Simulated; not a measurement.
# HfNb3F: a trial structure relaxed, part 3 of 3

Aim: relax a trial structure of HfNb3F and see where it ends.

DFT PBE, scalar-relativistic, plane waves, PAW. Earlier steps stand in the parts before.

## (4) Full relaxation

The end of the coarse run is made exact in the group found at a tolerance of 0.06 Å and reduced to its primitive cell.

input.yaml reads:

```yaml
crystal:
  lattice:
    - [4.9593225643, 0.0, 0.0]
    - [0.0, 4.9593225643, 0.0]
    - [0.0, 0.0, 4.9593225643]
  atoms:
    - { symbol: Hf, position: [0.0, 0.0, 0.0] }
    - { symbol: Nb, position: [0.0, 0.5, 0.0] }
    - { symbol: Nb, position: [0.0, 0.0, 0.5] }
    - { symbol: Nb, position: [0.5, 0.0, 0.0] }
    - { symbol: F, position: [0.5, 0.5, 0.5] }
basis:
  ecutwfc: 420
kpoints:
  mp_grid: { grid: [8, 8, 8] }
hamiltonian:
  xc: pbe
scf:
  occupations: { method: gaussian, width: 0.1 }
output:
  forces: true
  stress: true
  eigenvalues: true
relax:
  adjacent_minimum: "off"
  f_tol: 0.01
  max_steps: 80
  cell: { stress_tol: 0.05 }
```

Launch:

```console
dft run input.yaml --threads 1 --pin off --max-ram 2560MiB --backend cpu --events-out ev --progress --plain --runs-dir out
```

What it wrote:

```text
Warning: RAYON_NUM_THREADS=1 ignored (pool sized by the plan → 1); use --threads N
Engine: dft, x86_64-unknown-linux-gnu
Pseudopotentials: kind: paw
Pseudopotential: Hf, paw, valence charge 26, recommended cutoff 420 eV (normal), Hf.paw
Pseudopotential: Nb, paw, valence charge 13, recommended cutoff 420 eV (normal), Nb.paw
Pseudopotential: F, paw, valence charge 7, recommended cutoff 420 eV (normal), F.paw
Functional definition: PBE
  parameter kappa = 0.804
  parameter beta = 0.06672455060314922
  exchange = pbe_x(kappa = kappa, mu = beta*pi^2/3)
  correlation = pbe_c(beta = beta)
Crystal: 5 atoms, lattice volume = 121.974 Å³
Basis set: ecut = 420 eV, 2373 PW (Γ), exchange–correlation on 72×72×72 points (8 copies of the dense FFT grid, shifted against one another)
Bands: 44, of which v1, the nominal top of the filled ones, is band 36 counted from 1 (35 counted from 0)
Symmetry: 48 space group operations
Space group: Pm-3m (ITA 221), of the structure as read, at distance tolerance 5.0e-5 Å
k-points: 35 of 512
Non-local potential: Hf, projectors of the file, l = 0: 3, l = 1: 2, l = 2: 2, l = 3: 3
Non-local potential: Nb, projectors of the file, l = 0: 3, l = 1: 2, l = 2: 2, l = 3: 1
Non-local potential: F, projectors of the file, l = 0: 2, l = 1: 2, l = 2: 1
PAW form: soft (Blöchl's): semilocal exchange-correlation on the pseudo side does not see the compensation charge
PAW one-centre angular grid: Hf, 590 points (default); XC on 64 Gauss nodes
PAW one-centre angular grid: Nb, 590 points (default); XC on 64 Gauss nodes
PAW one-centre angular grid: F, 110 points (default); XC on 64 Gauss nodes
Initial density: superposition of atomic densities (neutral atoms: chi_scale 0, normalization atom), corrected by the library's trained network
Initial wavefunctions: pseudopotential atomic-orbital guess
Functional: x = pbe(κ = 0.804, μ = 0.2195149727645171), c = pbe(β = 0.06672455060314922)
SCF iter   1: F=—  HF=-30175.079930 eV  |F-HF|=—  |Δ(HF+E_count)|=         —  Δρ=7.11e-3  dr2=4.17e-2  ethr=1.77e-3  ⟨swp⟩=5.5  Hψ=5097  notcnv=0
preconditioner: auto → Kerker (q_TF=auto, 2.499 Å⁻¹)  [metal: Δε(μ)=0.040 eV  Ē_g=6.865 eV  σ=0.100 eV  W_gap=0.21  n_scr=26 (ndim 8)  ℏωp=21.3 eV  f_vac=0.000  D(μ)=9.52/eV (n_scr^D=92)]
SCF iter   2: F=—  HF=-30175.076223 eV  |F-HF|=—  |Δ(HF+E_count)|=   3.71e-3  Δρ=3.64e-3  dr2=9.77e-3  ethr=5.80e-5  ⟨swp⟩=1.9  Hψ=1937  notcnv=0
SCF iter   3: F=—  HF=-30175.077950 eV  |F-HF|=—  |Δ(HF+E_count)|=   1.73e-3  Δρ=7.51e-4  dr2=7.34e-4  ethr=1.36e-5  ⟨swp⟩=2.2  Hψ=1887  notcnv=0
SCF iter   4: F=—  HF=-30175.078097 eV  |F-HF|=—  |Δ(HF+E_count)|=   1.47e-4  Δρ=2.79e-4  dr2=1.16e-4  ethr=1.02e-6  ⟨swp⟩=2.1  Hψ=2696  notcnv=0
SCF iter   5: F=—  HF=-30175.078124 eV  |F-HF|=—  |Δ(HF+E_count)|=   2.72e-5  Δρ=1.49e-4  dr2=5.09e-5  ethr=1.61e-7  ⟨swp⟩=2.0  Hψ=2730  notcnv=0
SCF iter   6: F=—  HF=-30175.078098 eV  |F-HF|=—  |Δ(HF+E_count)|=   2.60e-5  Δρ=5.75e-5  dr2=5.35e-6  ethr=7.07e-8  ⟨swp⟩=2.1  Hψ=2710  notcnv=0
SCF iter   7: F=—  HF=-30175.078057 eV  |F-HF|=—  |Δ(HF+E_count)|=   4.06e-5  Δρ=2.37e-5  dr2=8.22e-7  ethr=7.43e-9  ⟨swp⟩=2.0  Hψ=2742  notcnv=0
SCF iter   8: F=-30175.078058 eV  HF=-30175.078058 eV  |F-HF|=4.20e-8  |Δ(HF+E_count)|=   3.09e-7  Δρ=4.73e-6  dr2=7.49e-8  ethr=1.39e-10  ⟨swp⟩=6.5  Hψ=6444  notcnv=0
SCF 1 converged in 8 iterations: F = -30175.078058 eV  dr2 = 7.49e-8
relax step   1: F+E_penalty+E_count = -30175.07805760 eV  Δ(F+E_penalty+E_count) = +0.000e0 eV  max|allowed force component| = 1.152e-29 eV/Å  Δτ_max = 0.0000 Å  P = +0.657 GPa  Ω = 121.974 Å³  (8 SCF iters, dr2 threshold 1.00e-7 eV, accepted)
Crystal: 5 atoms, lattice volume = 123.570 Å³
Basis set: ecut = 420 eV, 2469 PW (Γ), exchange–correlation on 72×72×72 points (8 copies of the dense FFT grid, shifted against one another)
Initial density: handed on by an earlier stage of this run
Initial wavefunctions: those handed on with the density
iter 1 solved again at ethr=9.74e-5 eV; its pass at ethr=3.10e-3 eV (dr2=7.01e-2 eV) is discarded
SCF iter   1: F=—  HF=-30175.089255 eV  |F-HF|=—  |Δ(HF+E_count)|=         —  Δρ=5.38e-3  dr2=7.02e-2  ethr=9.74e-5  ⟨swp⟩=1.0  Hψ=5641  notcnv=0
preconditioner: auto → Kerker (q_TF=auto, 2.493 Å⁻¹)  [metal: Δε(μ)=0.023 eV  Ē_g=6.026 eV  σ=0.100 eV  W_gap=0.13  n_scr=26 (ndim 8)  ℏωp=20.6 eV  f_vac=0.000  D(μ)=9.77/eV (n_scr^D=92)]
SCF iter   2: F=—  HF=-30175.081757 eV  |F-HF|=—  |Δ(HF+E_count)|=   7.50e-3  Δρ=2.03e-3  dr2=1.61e-2  ethr=9.74e-5  ⟨swp⟩=1.0  Hψ=1542  notcnv=0
SCF iter   3: F=—  HF=-30175.079437 eV  |F-HF|=—  |Δ(HF+E_count)|=   2.32e-3  Δρ=6.41e-4  dr2=2.01e-3  ethr=2.23e-5  ⟨swp⟩=2.0  Hψ=1925  notcnv=0
SCF iter   4: F=—  HF=-30175.079004 eV  |F-HF|=—  |Δ(HF+E_count)|=   4.33e-4  Δρ=4.58e-4  dr2=6.06e-4  ethr=2.79e-6  ⟨swp⟩=2.0  Hψ=2714  notcnv=0
SCF iter   5: F=—  HF=-30175.078825 eV  |F-HF|=—  |Δ(HF+E_count)|=   1.79e-4  Δρ=2.02e-4  dr2=6.91e-5  ethr=8.42e-7  ⟨swp⟩=2.0  Hψ=2181  notcnv=0
SCF iter   6: F=—  HF=-30175.078790 eV  |F-HF|=—  |Δ(HF+E_count)|=   3.47e-5  Δρ=6.32e-5  dr2=5.09e-6  ethr=9.59e-8  ⟨swp⟩=2.1  Hψ=2084  notcnv=0
SCF iter   7: F=-30175.078794 eV  HF=-30175.078794 eV  |F-HF|=7.20e-8  |Δ(HF+E_count)|=   3.55e-6  Δρ=2.02e-5  dr2=3.79e-7  ethr=6.94e-10  ⟨swp⟩=3.6  Hψ=6422  notcnv=0
SCF 2 converged in 7 iterations: F = -30175.078794 eV  dr2 = 3.79e-7
relax step   2: F+E_penalty+E_count = -30175.07879380 eV  Δ(F+E_penalty+E_count) = -7.362e-4 eV  max|allowed force component| = 7.987e-30 eV/Å  Δτ_max = 0.0000 Å  P = -0.244 GPa  Ω = 123.570 Å³  energy of the carried Pulay correction = -1.270e-3 eV  (7 SCF iters, dr2 threshold 5.00e-7 eV, accepted)
Crystal: 5 atoms, lattice volume = 123.133 Å³
iter 1 solved again at ethr=7.77e-6 eV; its pass at ethr=3.10e-3 eV (dr2=5.59e-3 eV) is discarded
SCF iter   1: F=—  HF=-30175.080293 eV  |F-HF|=—  |Δ(HF+E_count)|=         —  Δρ=1.54e-3  dr2=5.55e-3  ethr=7.77e-6  ⟨swp⟩=1.0  Hψ=5192  notcnv=0
preconditioner: auto → Kerker (q_TF=auto, 2.495 Å⁻¹)  [metal: Δε(μ)=0.003 eV  Ē_g=6.864 eV  σ=0.100 eV  W_gap=0.02  n_scr=26 (ndim 8)  ℏωp=21.2 eV  f_vac=0.000  D(μ)=9.67/eV (n_scr^D=92)]
SCF iter   2: F=—  HF=-30175.079740 eV  |F-HF|=—  |Δ(HF+E_count)|=   5.53e-4  Δρ=6.13e-4  dr2=1.31e-3  ethr=7.70e-6  ⟨swp⟩=1.0  Hψ=1542  notcnv=0
SCF iter   3: F=—  HF=-30175.079565 eV  |F-HF|=—  |Δ(HF+E_count)|=   1.75e-4  Δρ=1.84e-4  dr2=1.63e-4  ethr=1.82e-6  ⟨swp⟩=2.0  Hψ=1865  notcnv=0
SCF iter   4: F=—  HF=-30175.079526 eV  |F-HF|=—  |Δ(HF+E_count)|=   3.95e-5  Δρ=1.25e-4  dr2=4.99e-5  ethr=2.26e-7  ⟨swp⟩=2.0  Hψ=2711  notcnv=0
SCF iter   5: F=—  HF=-30175.079477 eV  |F-HF|=—  |Δ(HF+E_count)|=   4.93e-5  Δρ=5.43e-5  dr2=4.42e-6  ethr=6.93e-8  ⟨swp⟩=2.0  Hψ=2182  notcnv=0
SCF iter   6: F=—  HF=-30175.079477 eV  |F-HF|=—  |Δ(HF+E_count)|=   5.62e-7  Δρ=1.73e-5  dr2=4.55e-7  ethr=6.14e-9  ⟨swp⟩=2.1  Hψ=2057  notcnv=0
SCF iter   7: F=-30175.079477 eV  HF=-30175.079477 eV  |F-HF|=1.24e-10  |Δ(HF+E_count)|=   2.24e-7  Δρ=5.19e-6  dr2=2.46e-8  ethr=2.06e-10  ⟨swp⟩=4.4  Hψ=4894  notcnv=0
SCF 3 converged in 7 iterations: F = -30175.079477 eV  dr2 = 2.46e-8
relax step   3: F+E_penalty+E_count = -30175.07947735 eV  Δ(F+E_penalty+E_count) = -6.835e-4 eV  max|allowed force component| = 2.051e-30 eV/Å  Δτ_max = 0.0000 Å  P = -0.003 GPa  Ω = 123.133 Å³  energy of the carried Pulay correction = -9.248e-4 eV  (7 SCF iters, dr2 threshold 1.49e-7 eV, accepted)
Initial wavefunctions: pseudopotential atomic-orbital guess (no wavefunctions were taken with the density)
iter 1 solved again at ethr=9.19e-8 eV; its pass at ethr=3.10e-3 eV (dr2=6.61e-5 eV) is discarded
SCF iter   1: F=—  HF=-30175.080451 eV  |F-HF|=—  |Δ(HF+E_count)|=         —  Δρ=4.95e-5  dr2=5.31e-7  ethr=9.19e-8  ⟨swp⟩=3.4  Hψ=9473  notcnv=0
preconditioner: auto → Kerker (q_TF=auto, 2.495 Å⁻¹)  [metal: Δε(μ)=0.008 eV  Ē_g=6.860 eV  σ=0.100 eV  W_gap=0.04  n_scr=26 (ndim 8)  ℏωp=21.2 eV  f_vac=0.000  D(μ)=9.69/eV (n_scr^D=92)]
SCF iter   2: F=—  HF=-30175.080418 eV  |F-HF|=—  |Δ(HF+E_count)|=   3.35e-5  Δρ=2.25e-5  dr2=9.11e-8  ethr=7.37e-10  ⟨swp⟩=2.1  Hψ=2248  notcnv=0
SCF iter   3: F=—  HF=-30175.080419 eV  |F-HF|=—  |Δ(HF+E_count)|=   1.35e-6  Δρ=7.78e-6  dr2=1.60e-8  ethr=1.27e-10  ⟨swp⟩=2.0  Hψ=2768  notcnv=0
SCF iter   4: F=—  HF=-30175.080419 eV  |F-HF|=—  |Δ(HF+E_count)|=   1.63e-7  Δρ=2.66e-6  dr2=4.35e-9  ethr=2.22e-11  ⟨swp⟩=2.0  Hψ=2135  notcnv=0
SCF iter   5: F=—  HF=-30175.080419 eV  |F-HF|=—  |Δ(HF+E_count)|=   1.32e-8  Δρ=6.26e-7  dr2=5.73e-10  ethr=6.04e-12  ⟨swp⟩=2.0  Hψ=2599  notcnv=0
SCF iter   6: F=-30175.080419 eV  HF=-30175.080419 eV  |F-HF|=3.64e-12  |Δ(HF+E_count)|=  4.18e-10  Δρ=1.47e-7  dr2=4.91e-11  ethr=1.00e-12  ⟨swp⟩=3.2  Hψ=6049  notcnv=0
SCF 4 converged in 6 iterations: F = -30175.080419 eV  dr2 = 4.91e-11
relax step   4: F+E_penalty+E_count = -30175.08041943 eV  Δ(F+E_penalty+E_count) = -9.421e-4 eV  max|allowed force component| = 5.627e-30 eV/Å  Δτ_max = 0.0000 Å  P = +0.009 GPa  Ω = 123.133 Å³  stress off target by 8.78e-3 GPa  SCF on the basis re-selected at this cell (its energy is not comparable with the rows above)  (6 SCF iters)
basis re-selected at this cell: Δ(F+E_penalty+E_count) = -9.421e-4 eV, ΔP = +0.012 GPa vs the last step (what re-selecting the basis moved, of the pressure what is left beyond the Pulay correction that the steps carried, after the strain that the cell walked since its last selection, with what the two solves' SCF thresholds leave and, on support functions, any second-order correction that the steps lacked; it is no measure of the basis error at this ecutwfc). This SCF's stress stands 8.78e-3 GPa from its target on what of the cell is left free (relax.cell.stress_tol is 5.00e-2 GPa) and its largest allowed force component is 5.63e-30 eV/Å (relax.f_tol is 1.00e-2 eV/Å): within both
SCF converged after 6 iterations
Free energy (F): -30175.080419 eV
Harris-Foulkes:  -30175.080419 eV  (|F-HF|=3.64e-12)
Internal energy: -30175.031964 eV  (E = F + TS)
E sigma→0 (E₀):  -30175.056192 eV
Entropy (-TS):   -0.048455 eV (-9.691 meV/atom)
Fermi energy:    10.265386 eV
--- Per-component energies (eV) ---
  E_band       = -683.501802
  E_kinetic    = 1814.619117
  E_local      = -11993.046637  (includes V_loc(G=0)·N_el)
  E_nonlocal   = -800.857217
  E_hartree    = 5137.589476
  E_xc         = -900.773883
  E_vxc        = -999.398498  (∫ρ·V_xc dr)
  E_paw        = -16354.666550  (= ΣΔE_a)
  E_vpaw       = 1020.000654  (= ΣTr[D̂ρ^β])
  E_aug_tail   = 0.002021  (compensation charges beyond the density's cutoff)
  E_ewald      = -7077.898293
  E_smearing   = -0.048455  (= −TS)
  E_closure    = -0.000000  (closes the sum)
  Σ components = -30175.080419   (vs F -30175.080419, Δ=0.00e0)
--- Forces (eV/Å), atoms counted from 1 ---
  atom   1  Hf     0.00000000    -0.00000000     0.00000000
  atom   2  Nb     0.00000000     0.00000000     0.00000000
  atom   3  Nb    -0.00000000    -0.00000000    -0.00000000
  atom   4  Nb    -0.00000000     0.00000000     0.00000000
  atom   5  F     -0.00000000    -0.00000000     0.00000000
  max |Σ_I F_I| component: 5.78e-30 eV/Å
--- Stress (GPa, compression-positive) ---
        0.008778      -0.000000       0.000000
       -0.000000       0.008778      -0.000000
        0.000000      -0.000000       0.008778
  P = ⅓ Tr σ = 0.0088 GPa (0.088 kbar)
--- Band table (eV; the first three rows and the last of 35) ---
  k-point 0: bands = ["-50.1789", "-44.9140", "-44.9140", "-44.9105", "-21.7474", "-21.7474", "-21.7474", "-21.0103", "-21.0103", "-21.0103", "-20.9948", "-20.9948", "-20.9948", "-18.2592", "-18.2592", "-18.2592", "-10.7142", "-0.1451", "-0.1451", "-0.1451", "-0.1417", "-0.1417", "-0.1417", "-0.1264", "5.7609", "7.0478", "7.0478", "7.0478", "7.6190", "7.6190", "7.6190", "7.9050", "7.9050", "8.9078", "9.3610", "9.3610", "11.3496", "11.3496", "11.3496", "12.5436", "12.6143", "12.6143", "12.6143", "13.4822"]
  k-point 1: bands = ["-50.1783", "-44.9152", "-44.9140", "-44.9110", "-21.7441", "-21.7441", "-21.6695", "-21.0114", "-21.0114", "-21.0105", "-20.9966", "-20.9966", "-20.9949", "-18.3681", "-18.2607", "-18.2607", "-10.7139", "-0.1501", "-0.1460", "-0.1460", "-0.1425", "-0.1425", "-0.1418", "-0.1265", "5.8610", "7.0622", "7.1306", "7.1306", "7.5788", "7.6450", "7.6450", "7.9241", "8.0865", "9.0090", "9.4323", "9.4367", "11.3057", "11.3546", "11.3546", "12.1058", "12.1058", "12.4316", "12.6145", "12.9305"]
  k-point 2: bands = ["-50.1768", "-44.9191", "-44.9140", "-44.9114", "-21.7361", "-21.7361", "-21.4585", "-21.0151", "-21.0151", "-21.0110", "-20.9998", "-20.9998", "-20.9949", "-18.6531", "-18.2644", "-18.2644", "-10.7131", "-0.1615", "-0.1495", "-0.1495", "-0.1432", "-0.1432", "-0.1420", "-0.1267", "6.0623", "7.0976", "7.2875", "7.2875", "7.5419", "7.7982", "7.7982", "7.9676", "8.5119", "9.3478", "9.6421", "9.6587", "11.1921", "11.1921", "11.2004", "11.4776", "11.4776", "12.0210", "12.1124", "12.6151"]
  k-point 34: bands = ["-50.1662", "-44.9249", "-44.9249", "-44.9249", "-21.0909", "-21.0909", "-21.0909", "-21.0608", "-20.9567", "-20.9567", "-20.9567", "-20.9492", "-20.9492", "-19.2008", "-19.2008", "-19.2008", "-10.7112", "-0.1844", "-0.1844", "-0.1844", "-0.1565", "-0.1565", "-0.1565", "-0.1283", "7.4373", "7.4373", "7.4373", "8.5630", "8.5630", "8.5630", "9.4990", "10.0485", "10.0485", "10.0485", "10.5658", "10.6800", "10.6800", "10.6800", "11.4267", "11.4267", "11.4267", "11.8090", "11.8090", "12.4164"]
--- Relaxed structure (3 steps of the walk, 3 accepted, 1 SCFs on fresh bases) ---
  F+E_penalty+E_count = -30175.08041943 eV   max|allowed force component| = 5.627e-30 eV/Å   (the final SCF, on the basis selected at the relaxed cell)
  cell:  # Å, volume = 123.1335 Å³
    - [4.974987764137488, 1.6049416203226973e-35, 2.5679065925163143e-34]
    - [-2.4074124304840444e-34, 4.974987764137488, 0.0]
    - [0.0, 0.0, 4.974987764137488]
  atoms:
    - { symbol: Hf, position: [-1.7369353356796036e-36, 1.4853704653643037e-38, 1.5169740922807493e-37] }
    - { symbol: Nb, position: [-6.244876679811488e-37, 0.5, -1.3244927036621836e-48] }
    - { symbol: Nb, position: [-6.371291187191806e-37, -3.413191707302771e-38, 0.5] }
    - { symbol: Nb, position: [0.5, 9.070240927312595e-38, -2.801057416176621e-48] }
    - { symbol: F, position: [0.5, 0.5, 0.5] }
```

Run time: 45 s. Hardware: 1 thread of Intel Xeon Platinum 8259CL at 2.50GHz (Skylake/Cascade Lake), shared host; peak memory 0.52 GiB.

The steps of the relaxation:

| step | energy from step 1 (eV/cell) | largest force component (eV/Å) | pressure (GPa) | volume (Å³) |
| --- | --- | --- | --- | --- |
| 1 | 0.0000 | 0.0000 | 0.66 | 121.97 |
| 2 | -0.0007 | 0.0000 | -0.24 | 123.57 |
| 3 | -0.0014 | 0.0000 | 0.00 | 123.13 |
| 4 | -0.0024 | 0.0000 | 0.01 | 123.13 |

Step 1 is the start. Step 4 repeats the geometry before it on a plane-wave basis chosen anew for that cell, so its energy need not be comparable with the rows above.

|  | before | after | change |
| --- | --- | --- | --- |
| a (Å) | 4.959 | 4.975 | +0.3 % |
| b (Å) | 4.959 | 4.975 | +0.3 % |
| c (Å) | 4.959 | 4.975 | +0.3 % |
| volume (Å³/atom) | 24.39 | 24.63 | +1.0 % |
| shortest distance (Å) | 2.480 | 2.487 | +0.3 % |
| space group (0.01 Å) | Pm-3m | Pm-3m | same |

Forces and stress were held to the start's 48 operations: a distortion of lower symmetry was not tested.

## (5) A run with other settings

input.yaml: that of step 4 with these lines changed.

```diff
@@ -14,3 +14,3 @@
 kpoints:
-  mp_grid: { grid: [8, 8, 8] }
+  mp_grid: { grid: [8, 7, 9] }
 hamiltonian:
@@ -19,6 +19,7 @@
   occupations: { method: gaussian, width: 0.1 }
+  max_iter: 100
 output:
   forces: true
+  eigenvalues: true
   stress: true
-  eigenvalues: true
 relax:
```

Launch:

```console
dft run input.yaml --threads 1 --pin off --max-ram 2560MiB --backend cpu --events-out ev --progress --plain --runs-dir out
```

What it wrote (excerpt; [...] marks lines left out):

```text
Warning: crystal.symmetry: narrowed to the stabiliser of the k-point mesh — unitary ops 48 → 8; excluded 40 operations that carry a point of the 8×7×9 mesh (shift [0, 0, 0]) off the mesh (the run samples exactly the mesh kpoints.mp_grid names, as under crystal.symmetry.detect: false, and [...]
Warning: RAYON_NUM_THREADS=1 ignored (pool sized by the plan → 1); use --threads N
[...]
Pseudopotentials: kind: paw
Pseudopotential: Hf, paw, valence charge 26, recommended cutoff 420 eV (normal), Hf.paw
Pseudopotential: Nb, paw, valence charge 13, recommended cutoff 420 eV (normal), Nb.paw
[...]
  P = ⅓ Tr σ = 0.0097 GPa (0.097 kbar)
--- Band table (eV; the first three rows and the last of 100) ---
[...]
--- Relaxed structure (4 steps of the walk, 4 accepted, 1 SCFs on fresh bases) ---
  F+E_penalty+E_count = -30175.10061300 eV   max|allowed force component| = 1.010e-29 eV/Å   (the final SCF, on the basis selected at the relaxed cell)
  cell:  # Å, volume = 122.8380 Å³
    - [4.987847730977754, 0.0, 0.0]
    - [0.0, 4.950131356114856, 0.0]
    - [0.0, 0.0, 4.975113520137171]
  atoms:
    - { symbol: Hf, position: [0.0, 0.0, 0.0] }
    - { symbol: Nb, position: [0.0, 0.5, 0.0] }
    - { symbol: Nb, position: [0.0, 0.0, 0.5] }
    - { symbol: Nb, position: [0.5, 0.0, 0.0] }
    - { symbol: F, position: [0.5, 0.5, 0.5] }
```

Wall time 2.4 min (1 thread of Intel Xeon Platinum 8259CL at 2.50GHz (Skylake/Cascade Lake), shared host); peak memory 0.72 GiB.

## (6) Can this result be trusted?

This run ends as converged, with warnings (symmetry narrowed by mesh). Its log warns: «crystal.symmetry: narrowed to the stabiliser of the k-point mesh — unitary ops 48 → 8; excluded 40 operations that carry a point of the 8×7×9 mesh (shift [0, 0 ...»

In the input, kpoints.mp_grid.grid is [8, 7, 9]. The mesh has lower symmetry than the crystal, so equivalent directions are sampled differently.

To undo it: set kpoints.mp_grid.grid to [8, 8, 8].

| run | ending | energy change | pressure (GPa) | gap (eV) | force (eV/Å) | cycles | time |
| --- | --- | --- | --- | --- | --- | --- | --- |
| step 4 | converged | 0 | 0.0 | 0.00 | 0.00 | - | 45 s |
| altered | converged | -4.0 meV/atom | 0.0 | 0.00 | 0.00 | - | 2.4 min |

Changing the k-point mesh moves the energy by -4.0 meV/atom, and the final volume goes from 123.13 to 122.84 Å³. The energy is not variational in the mesh, so the sign tells nothing. The relaxations can also end on different shapes, since the mesh sets the symmetry kept. Cost: 2.4 min against 45 s.

## (7) Results

What follows sums up all 3 parts. Changes of volume or cell count from the first structure of part 1.

```
                                                              quantity                                                                      value
                                symmetry at the end (tolerance 0.05 Å)                                                space group Pm-3m (No. 221)
                                                     conventional cell  a = 4.975 Å, b = 4.975 Å, c = 4.975 Å, α = 90.00°, β = 90.00°, γ = 90.00°
                                                                volume                                                              24.63 Å³/atom
energy over the elements (uncorrected; H, N, O, F and Cl as molecules)                                                              +1.75 eV/atom
                                                       gap on the mesh                                                               none (metal)
```

**Reading.** The space group Pm-3m (No. 221) is kept, and the volume per atom grows by 90.7 % from the first guess. The formation energy is positive, so the separate elements lie lower. No finished test with a distortion of lower symmetry is shown, so the end may be a saddle point. The runs treat Hf without spin-orbit coupling. Other magnetic orders were not searched.
